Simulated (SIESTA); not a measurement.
The system is In3Cu.

```
In Cu
1.0
     4.48277    0.00000    0.00000
     0.00000    4.48277    0.00000
     0.00000    0.00000    4.48277
In Cu
3 1
Direct
  0.50000 0.50000 0.00000
  0.50000 0.00000 0.50000
  0.00000 0.50000 0.50000
  0.00000 0.00000 0.00000
```

The cell comes from a database or a generator and needn't be the stable form of this composition.

```yaml
Program: SIESTA 5.4.2
Task: single point
Functional: PBE
Potentials_or_basis: PseudoDojo 0.4 standard (PBE files)
Basis: DZP (energy shift 0.003 Ry; two zetas on semicore shells)
Grid_cutoff: 800 Ry
Energy_shift: 0.003 Ry
k_mesh: 6 × 6 × 6
Occupations: fermi-dirac, width 0.05 eV
Spin: no spin polarisation
```

On this cell: pressure 1.0 GPa; largest force zero by symmetry; band gap on the k mesh none (metal or under the smearing width).

The same run follows on a disturbed copy (atoms moved at random, drawn with an rms of 0.05 Å):

```
In Cu
1.0
     4.48277    0.00000    0.00000
     0.00000    4.48277    0.00000
     0.00000    0.00000    4.48277
In Cu
3 1
Direct
  0.50347 0.48886 0.00105
  0.49706 0.99786 0.49516
  0.00625 0.50051 0.50322
  0.99875 0.99593 0.00185
```

**Question.** What changes?

**Answer.** The energy (extrapolated to zero smearing) moves by +0.9 meV/atom; pressure 1.0 GPa; largest force 0.122 eV/Å; band gap on the k mesh none (metal or under the smearing width).

Forces on the atoms (eV/Å):
```
In   0.053  0.065 -0.041
In   0.081 -0.070  0.042
In  -0.122  0.013  0.006
Cu  -0.012 -0.007 -0.007
```

Caveats: short orbitals over semicore shells can move pressures by several GPa; the basis of atomic orbitals isn't converged, which shifts pressures, moduli and gaps.

Cost: of two timed runs behind this (PBE single point; inputs of 4 atoms), the shorter needed 4.3 min of wall time and the longer 4.5 min, on one thread of Arm Neoverse V2. Launch command: `siesta < In3Cu.fdf > In3Cu.out 2>&1`. The hosts were shared with other jobs, which can slow a run.
